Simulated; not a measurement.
# In: electron–phonon coupling, part 3 of 4

The task, for In: relax the cell, tighten the relaxation for response calculations and compute electron–phonon coupling and what follows from it.

DFT PBE, scalar-relativistic, plane waves, PAW. The steps go on from the part before.

### Step 4. Relaxing to 0.001 eV/Å, with the smearing for a metal

Response functions are second derivatives at a minimum, so forces and stress are first brought close to zero on the mesh and occupations that the response runs use.

input.yaml

```yaml
crystal:
  lattice:
    - [-1.6950972234, 1.6950972234, 2.3922504118]
    - [1.6950972234, -1.6950972234, 2.3922504118]
    - [1.6950972234, 1.6950972234, -2.3922504118]
  atoms:
    - { symbol: In, position: [0.0, 0.0, 0.0] }
basis:
  ecutwfc: 420
kpoints:
  mp_grid: { grid: [20, 20, 20] }
hamiltonian:
  xc: pbe
scf:
  occupations: { method: fermi_dirac, width: 0.15 }
output:
  forces: true
  stress: true
  eigenvalues: true
relax:
  adjacent_minimum: "off"
  f_tol: 0.001
  max_steps: 60
  cell: { stress_tol: 0.01 }
```

On the command line:

```
$ dft run input.yaml --threads 2 --pin off --max-ram 5120MiB --backend cpu --events-out ev --progress --plain --runs-dir out
```

Log:

```text
Warning: RAYON_NUM_THREADS=2 ignored (pool sized by the plan → 2); use --threads N
Engine: dft, aarch64-unknown-linux-gnu
Pseudopotentials: kind: paw
Pseudopotential: In, paw, valence charge 13, recommended cutoff 420 eV (normal), In.paw
Functional definition: PBE
  parameter kappa = 0.804
  parameter beta = 0.06672455060314922
  exchange = pbe_x(kappa = kappa, mu = beta*pi^2/3)
  correlation = pbe_c(beta = beta)
Crystal: 1 atoms, lattice volume = 27.495 Å³
Basis set: ecut = 420 eV, 535 PW (Γ), exchange–correlation on 48×48×48 points (8 copies of the dense FFT grid, shifted against one another)
Bands: 11, of which v1, the nominal top of the filled ones, is band 7 counted from 1 (6 counted from 0)
Symmetry: 16 space group operations
Space group: I4/mmm (ITA 139), of the structure as read, at distance tolerance 3.0e-5 Å
k-points: 641 of 8000
Non-local potential: In, projectors of the file, l = 0: 2, l = 1: 2, l = 2: 2, l = 3: 2
PAW form: soft (Blöchl's): semilocal exchange-correlation on the pseudo side does not see the compensation charge
PAW one-centre angular grid: In, 590 points (default); XC on 64 Gauss nodes
Initial density: superposition of atomic densities (neutral atoms: chi_scale 0, normalization atom), corrected by the library's trained network
Initial wavefunctions: pseudopotential atomic-orbital guess
Functional: x = pbe(κ = 0.804, μ = 0.2195149727645171), c = pbe(β = 0.06672455060314922)
SCF iter   1: F=—  HF=-5597.863520 eV  |F-HF|=—  |Δ(HF+E_count)|=         —  Δρ=1.12e-3  dr2=2.08e-4  ethr=1.77e-3  ⟨swp⟩=5.0  Hψ=41375  notcnv=0
preconditioner: auto → none  [metal: Δε(μ)=0.009 eV  Ē_g=19.431 eV  σ=0.150 eV  W_gap=0.01  n_scr=8 (ndim 8)  ℏωp=25.5 eV  f_vac=0.000  D(μ)=0.48/eV (n_scr^D=0)  sad-step TF]
SCF iter   2: F=—  HF=-5597.863094 eV  |F-HF|=—  |Δ(HF+E_count)|=   4.26e-4  Δρ=5.79e-4  dr2=8.87e-5  ethr=1.60e-6  ⟨swp⟩=2.0  Hψ=15675  notcnv=0
SCF iter   3: F=—  HF=-5597.863130 eV  |F-HF|=—  |Δ(HF+E_count)|=   3.55e-5  Δρ=5.37e-4  dr2=5.22e-5  ethr=6.83e-7  ⟨swp⟩=2.0  Hψ=11157  notcnv=0
SCF iter   4: F=—  HF=-5597.863104 eV  |F-HF|=—  |Δ(HF+E_count)|=   2.56e-5  Δρ=1.55e-4  dr2=4.04e-6  ethr=4.02e-7  ⟨swp⟩=2.5  Hψ=11600  notcnv=0
SCF iter   5: F=—  HF=-5597.863103 eV  |F-HF|=—  |Δ(HF+E_count)|=   1.53e-6  Δρ=9.81e-5  dr2=1.63e-6  ethr=3.11e-8  ⟨swp⟩=2.0  Hψ=11152  notcnv=0
SCF iter   6: F=—  HF=-5597.863102 eV  |F-HF|=—  |Δ(HF+E_count)|=   7.27e-7  Δρ=4.54e-5  dr2=3.34e-7  ethr=1.25e-8  ⟨swp⟩=2.0  Hψ=10545  notcnv=0
SCF iter   7: F=-5597.863102 eV  HF=-5597.863102 eV  |F-HF|=1.95e-8  |Δ(HF+E_count)|=   1.93e-7  Δρ=9.87e-6  dr2=1.55e-8  ethr=7.69e-10  ⟨swp⟩=4.3  Hψ=22000  notcnv=0
SCF 1 converged in 7 iterations: F = -5597.863102 eV  dr2 = 1.55e-8
relax step   1: F+E_penalty+E_count = -5597.86310180 eV  Δ(F+E_penalty+E_count) = +0.000e0 eV  max|allowed force component| = 0.000e0 eV/Å  Δτ_max = 0.0000 Å  P = +0.072 GPa  Ω = 27.495 Å³  (7 SCF iters, dr2 threshold 1.00e-7 eV, accepted)
Crystal: 1 atoms, lattice volume = 27.539 Å³
Initial density: handed on by an earlier stage of this run
Initial wavefunctions: those handed on with the density
iter 1 solved again at ethr=2.00e-9 eV; its pass at ethr=3.10e-3 eV (dr2=2.60e-7 eV) is discarded
SCF iter   1: F=—  HF=-5597.863103 eV  |F-HF|=—  |Δ(HF+E_count)|=         —  Δρ=3.08e-5  dr2=2.58e-7  ethr=2.00e-9  ⟨swp⟩=3.0  Hψ=57542  notcnv=0
preconditioner: auto → none  [metal: Δε(μ)=0.009 eV  Ē_g=19.433 eV  σ=0.150 eV  W_gap=0.01  n_scr=8 (ndim 8)  ℏωp=25.5 eV  f_vac=0.000  D(μ)=0.48/eV (n_scr^D=0)]
SCF iter   2: F=—  HF=-5597.863103 eV  |F-HF|=—  |Δ(HF+E_count)|=   8.67e-8  Δρ=1.79e-5  dr2=4.73e-8  ethr=1.99e-9  ⟨swp⟩=2.0  Hψ=11106  notcnv=0
SCF iter   3: F=-5597.863103 eV  HF=-5597.863103 eV  |F-HF|=1.52e-9  |Δ(HF+E_count)|=   1.50e-9  Δρ=2.75e-6  dr2=2.77e-9  ethr=1.02e-10  ⟨swp⟩=5.0  Hψ=28433  notcnv=0
SCF 2 converged in 3 iterations: F = -5597.863103 eV  dr2 = 2.77e-9
relax step   2: F+E_penalty+E_count = -5597.86310278 eV  Δ(F+E_penalty+E_count) = -9.779e-7 eV  max|allowed force component| = 0.000e0 eV/Å  Δτ_max = 0.0000 Å  P = +0.017 GPa  Ω = 27.539 Å³  energy of the carried Pulay correction = -1.122e-5 eV  (3 SCF iters, dr2 threshold 1.33e-8 eV, accepted)
Crystal: 1 atoms, lattice volume = 27.552 Å³
Basis set: ecut = 420 eV, 537 PW (Γ), exchange–correlation on 48×48×48 points (8 copies of the dense FFT grid, shifted against one another)
iter 1 solved again at ethr=2.25e-10 eV; its pass at ethr=3.10e-3 eV (dr2=2.92e-8 eV) is discarded
SCF iter   1: F=—  HF=-5597.863100 eV  |F-HF|=—  |Δ(HF+E_count)|=         —  Δρ=1.15e-5  dr2=4.76e-8  ethr=2.25e-10  ⟨swp⟩=3.0  Hψ=57475  notcnv=0
preconditioner: auto → none  [metal: Δε(μ)=0.009 eV  Ē_g=19.430 eV  σ=0.150 eV  W_gap=0.01  n_scr=8 (ndim 8)  ℏωp=25.5 eV  f_vac=0.000  D(μ)=0.48/eV (n_scr^D=0)]
SCF iter   2: F=—  HF=-5597.863100 eV  |F-HF|=—  |Δ(HF+E_count)|=   1.25e-7  Δρ=6.66e-6  dr2=6.61e-9  ethr=2.25e-10  ⟨swp⟩=2.0  Hψ=11070  notcnv=0
SCF iter   3: F=-5597.863100 eV  HF=-5597.863100 eV  |F-HF|=4.55e-11  |Δ(HF+E_count)|=  3.70e-10  Δρ=1.80e-6  dr2=6.57e-10  ethr=5.66e-12  ⟨swp⟩=3.3  Hψ=22175  notcnv=0
SCF 3 converged in 3 iterations: F = -5597.863100 eV  dr2 = 6.57e-10
relax step   3: F+E_penalty+E_count = -5597.86310012 eV  Δ(F+E_penalty+E_count) = +2.662e-6 eV  max|allowed force component| = 0.000e0 eV/Å  Δτ_max = 0.0000 Å  P = +0.000 GPa  Ω = 27.552 Å³  energy of the carried Pulay correction = -1.457e-5 eV  (3 SCF iters, dr2 threshold 7.36e-10 eV, accepted)
iter 1 solved again at ethr=5.59e-12 eV; its pass at ethr=3.10e-3 eV (dr2=7.27e-10 eV) is discarded
SCF iter   1: F=—  HF=-5597.863100 eV  |F-HF|=—  |Δ(HF+E_count)|=         —  Δρ=1.83e-6  dr2=6.83e-10  ethr=5.59e-12  ⟨swp⟩=2.0  Hψ=55543  notcnv=0
SCF iter   2: F=—  HF=-5597.863100 eV  |F-HF|=—  |Δ(HF+E_count)|=   1.38e-7  Δρ=1.04e-6  dr2=1.69e-10  ethr=5.26e-12  ⟨swp⟩=1.0  Hψ=7051  notcnv=0
SCF iter   3: F=—  HF=-5597.863100 eV  |F-HF|=—  |Δ(HF+E_count)|=  5.18e-11  Δρ=2.58e-7  dr2=1.67e-11  ethr=1.30e-12  ⟨swp⟩=2.0  Hψ=11233  notcnv=0
SCF iter   4: F=-5597.863100 eV  HF=-5597.863100 eV  |F-HF|=9.09e-13  |Δ(HF+E_count)|=  5.46e-12  Δρ=2.59e-8  dr2=8.36e-14  ethr=1.00e-12  ⟨swp⟩=3.8  Hψ=28305  notcnv=0
SCF 4 converged in 4 iterations: F = -5597.863100 eV  dr2 = 8.36e-14
relax step   4: F+E_penalty+E_count = -5597.86310011 eV  Δ(F+E_penalty+E_count) = +7.275e-9 eV  max|allowed force component| = 0.000e0 eV/Å  Δτ_max = 0.0000 Å  P = -0.000 GPa  Ω = 27.552 Å³  energy of the carried Pulay correction = -1.458e-5 eV  (4 SCF iters, accepted)
Crystal: 1 atoms, lattice volume = 27.554 Å³
iter 1 solved again at ethr=3.92e-9 eV; its pass at ethr=3.10e-3 eV (dr2=5.10e-7 eV) is discarded
SCF iter   1: F=—  HF=-5597.863100 eV  |F-HF|=—  |Δ(HF+E_count)|=         —  Δρ=1.48e-5  dr2=4.35e-8  ethr=3.92e-9  ⟨swp⟩=3.3  Hψ=60137  notcnv=0
preconditioner: auto → none  [metal: Δε(μ)=0.004 eV  Ē_g=19.429 eV  σ=0.150 eV  W_gap=0.01  n_scr=8 (ndim 8)  ℏωp=25.5 eV  f_vac=0.000  D(μ)=0.48/eV (n_scr^D=0)]
SCF iter   2: F=—  HF=-5597.863100 eV  |F-HF|=—  |Δ(HF+E_count)|=   1.53e-7  Δρ=7.66e-6  dr2=1.12e-8  ethr=3.35e-10  ⟨swp⟩=1.0  Hψ=7052  notcnv=0
SCF iter   3: F=—  HF=-5597.863100 eV  |F-HF|=—  |Δ(HF+E_count)|=   6.19e-9  Δρ=6.16e-7  dr2=7.64e-11  ethr=8.65e-11  ⟨swp⟩=2.0  Hψ=8018  notcnv=0
SCF iter   4: F=—  HF=-5597.863100 eV  |F-HF|=—  |Δ(HF+E_count)|=  3.09e-11  Δρ=1.32e-7  dr2=3.35e-12  ethr=5.88e-13 (applied; sched 1.00e-12)  ⟨swp⟩=2.0  Hψ=11130  notcnv=0
SCF iter   5: F=-5597.863100 eV  HF=-5597.863100 eV  |F-HF|=1.82e-12  |Δ(HF+E_count)|=  2.73e-12  Δρ=2.29e-8  dr2=8.72e-14  ethr=1.00e-12  ⟨swp⟩=4.6  Hψ=23481  notcnv=0
SCF 5 converged in 5 iterations: F = -5597.863100 eV  dr2 = 8.72e-14
relax step   5: F+E_penalty+E_count = -5597.86309984 eV  Δ(F+E_penalty+E_count) = +2.719e-7 eV  max|allowed force component| = 0.000e0 eV/Å  Δτ_max = 0.0000 Å  P = -0.002 GPa  Ω = 27.554 Å³  energy of the carried Pulay correction = -1.491e-5 eV  (5 SCF iters, accepted)
Initial wavefunctions: pseudopotential atomic-orbital guess (no wavefunctions were taken with the density)
iter 1 solved again at ethr=6.73e-8 eV; its pass at ethr=3.10e-3 eV (dr2=8.75e-6 eV) is discarded
SCF iter   1: F=—  HF=-5597.863114 eV  |F-HF|=—  |Δ(HF+E_count)|=         —  Δρ=4.58e-6  dr2=1.02e-9  ethr=6.73e-8  ⟨swp⟩=3.4  Hψ=62549  notcnv=0
eigensolver tolerance schedule: the retry pair's looser diagonalisation over-reported the residual by 8573.32 of it (diagonalisation noise at 0.23 of the residual, at the tolerance the schedule requests for it); recorded, not acted on — ethr = c·dr2/N_el stays at c = 1.0e-1
SCF iter   2: F=—  HF=-5597.863115 eV  |F-HF|=—  |Δ(HF+E_count)|=   2.13e-7  Δρ=1.97e-6  dr2=1.95e-10  ethr=7.85e-12  ⟨swp⟩=2.3  Hψ=12134  notcnv=0
SCF iter   3: F=—  HF=-5597.863115 eV  |F-HF|=—  |Δ(HF+E_count)|=   1.20e-9  Δρ=6.30e-7  dr2=1.44e-11  ethr=1.50e-12  ⟨swp⟩=2.3  Hψ=8908  notcnv=0
SCF iter   4: F=-5597.863115 eV  HF=-5597.863115 eV  |F-HF|=2.73e-12  |Δ(HF+E_count)|=  1.32e-10  Δρ=5.56e-8  dr2=2.50e-13  ethr=1.00e-12  ⟨swp⟩=3.7  Hψ=30731  notcnv=0
SCF 6 converged in 4 iterations: F = -5597.863115 eV  dr2 = 2.50e-13
relax step   6: F+E_penalty+E_count = -5597.86311467 eV  Δ(F+E_penalty+E_count) = -1.483e-5 eV  max|allowed force component| = 0.000e0 eV/Å  Δτ_max = 0.0000 Å  P = -0.002 GPa  Ω = 27.554 Å³  stress off target by 1.92e-3 GPa  SCF on the basis re-selected at this cell (its energy is not comparable with the rows above)  (4 SCF iters)
basis re-selected at this cell: Δ(F+E_penalty+E_count) = -1.483e-5 eV, ΔP = -0.000 GPa vs the last step (what re-selecting the basis moved, of the pressure what is left beyond the Pulay correction that the steps carried, after the strain that the cell walked since its last selection, with what the two solves' SCF thresholds leave and, on support functions, any second-order correction that the steps lacked; it is no measure of the basis error at this ecutwfc). This SCF's stress stands 1.92e-3 GPa from its target on what of the cell is left free (relax.cell.stress_tol is 1.00e-2 GPa) and its largest allowed force component is 0.00e0 eV/Å (relax.f_tol is 1.00e-3 eV/Å): within both
SCF converged after 4 iterations
Free energy (F): -5597.863115 eV
Harris-Foulkes:  -5597.863115 eV  (|F-HF|=2.73e-12)
Internal energy: -5597.827145 eV  (E = F + TS)
E sigma→0 (E₀):  -5597.845130 eV
Entropy (-TS):   -0.035970 eV (-35.970 meV/atom)
Fermi energy:    9.554328 eV
--- Per-component energies (eV) ---
  E_band       = -31.879604
  E_kinetic    = 240.824490
  E_local      = -1106.339341  (includes V_loc(G=0)·N_el)
  E_nonlocal   = 366.034401
  E_hartree    = 433.008751
  E_xc         = -215.799502
  E_vxc        = -99.690576  (∫ρ·V_xc dr)
  E_paw        = -4151.995161  (= ΣΔE_a)
  E_vpaw       = -298.726113  (= ΣTr[D̂ρ^β])
  E_aug_tail   = 0.000025  (compensation charges beyond the density's cutoff)
  E_ewald      = -1163.560808
  E_smearing   = -0.035970  (= −TS)
  E_closure    = 0.000000  (closes the sum)
  Σ components = -5597.863115   (vs F -5597.863115, Δ=0.00e0)
--- Forces (eV/Å), atoms counted from 1 ---
  atom   1  In     0.00000000     0.00000000     0.00000000
  max |Σ_I F_I| component: 1.97e-31 eV/Å
--- Stress (GPa, compression-positive) ---
       -0.001922       0.000000      -0.000000
        0.000000      -0.001922      -0.000000
       -0.000000       0.000000      -0.001639
  P = ⅓ Tr σ = -0.0018 GPa (-0.018 kbar)
--- Band table (eV; the first three rows and the last of 641) ---
  k-point 0: bands = ["-5.0375", "-5.0375", "-5.0365", "-4.8893", "-4.8882", "0.3546", "19.6575", "19.6597", "19.6597", "20.9471", "23.1006"]
  k-point 1: bands = ["-5.0421", "-5.0303", "-5.0292", "-4.8937", "-4.8854", "0.4245", "19.2081", "19.2105", "19.3880", "20.5736", "23.5968"]
  k-point 2: bands = ["-5.0553", "-5.0090", "-5.0081", "-4.9077", "-4.8766", "0.6348", "18.2885", "18.2911", "18.7221", "19.8879", "23.1767"]
  k-point 640: bands = ["-5.2222", "-5.1393", "-4.7632", "-4.7179", "-4.7179", "7.3698", "7.5041", "13.4670", "13.4670", "16.6441", "16.9296"]
--- Relaxed structure (5 steps of the walk, 5 accepted, 1 SCFs on fresh bases) ---
  F+E_penalty+E_count = -5597.86311467 eV   max|allowed force component| = 0.000e0 eV/Å   (the final SCF, on the basis selected at the relaxed cell)
  cell:  # Å, volume = 27.5535 Å³
    - [-1.6956365323873726, 1.6956365323873726, 2.39580556805023]
    - [1.6956365323873726, -1.6956365323873726, 2.39580556805023]
    - [1.6956365323873726, 1.6956365323873726, -2.39580556805023]
  atoms:
    - { symbol: In, position: [0.0, 0.0, 0.0] }
```

Run time: 35 s. Hardware: 2 threads of Arm Neoverse V1, shared host; peak memory 0.5 GiB.

Step by step:

| step | E - E(step 1) (eV/cell) | largest force component (eV/Å) | pressure (GPa) | volume (Å³) |
| --- | --- | --- | --- | --- |
| 1 | 0.0000 | 0.0000 | 0.07 | 27.50 |
| 2 | 0.0000 | 0.0000 | 0.02 | 27.54 |
| 3 | 0.0000 | 0.0000 | 0.00 | 27.55 |
| 4 | 0.0000 | 0.0000 | 0.00 | 27.55 |
| 5 | 0.0000 | 0.0000 | 0.00 | 27.55 |
| 6 | 0.0000 | 0.0000 | 0.00 | 27.55 |

Step 1 is the start. Step 6 repeats the geometry before it on a plane-wave basis chosen anew for that cell, so its energy need not be comparable with the rows above.

Lengths and angles in the start's conventional setting:

|  | before | after | change |
| --- | --- | --- | --- |
| a (Å) | 3.390 | 3.391 | 0.0 % |
| b (Å) | 3.390 | 3.391 | 0.0 % |
| c (Å) | 4.785 | 4.792 | +0.1 % |
| volume (Å³/atom) | 27.50 | 27.55 | +0.2 % |
| shortest distance (Å) | 3.387 | 3.390 | +0.1 % |
| space group (0.01 Å) | I4/mmm | Fm-3m | changed |

Forces and stress were held to the start's 16 operations: a distortion of lower symmetry was not tested.

(Part 3 of 4 ends here.)
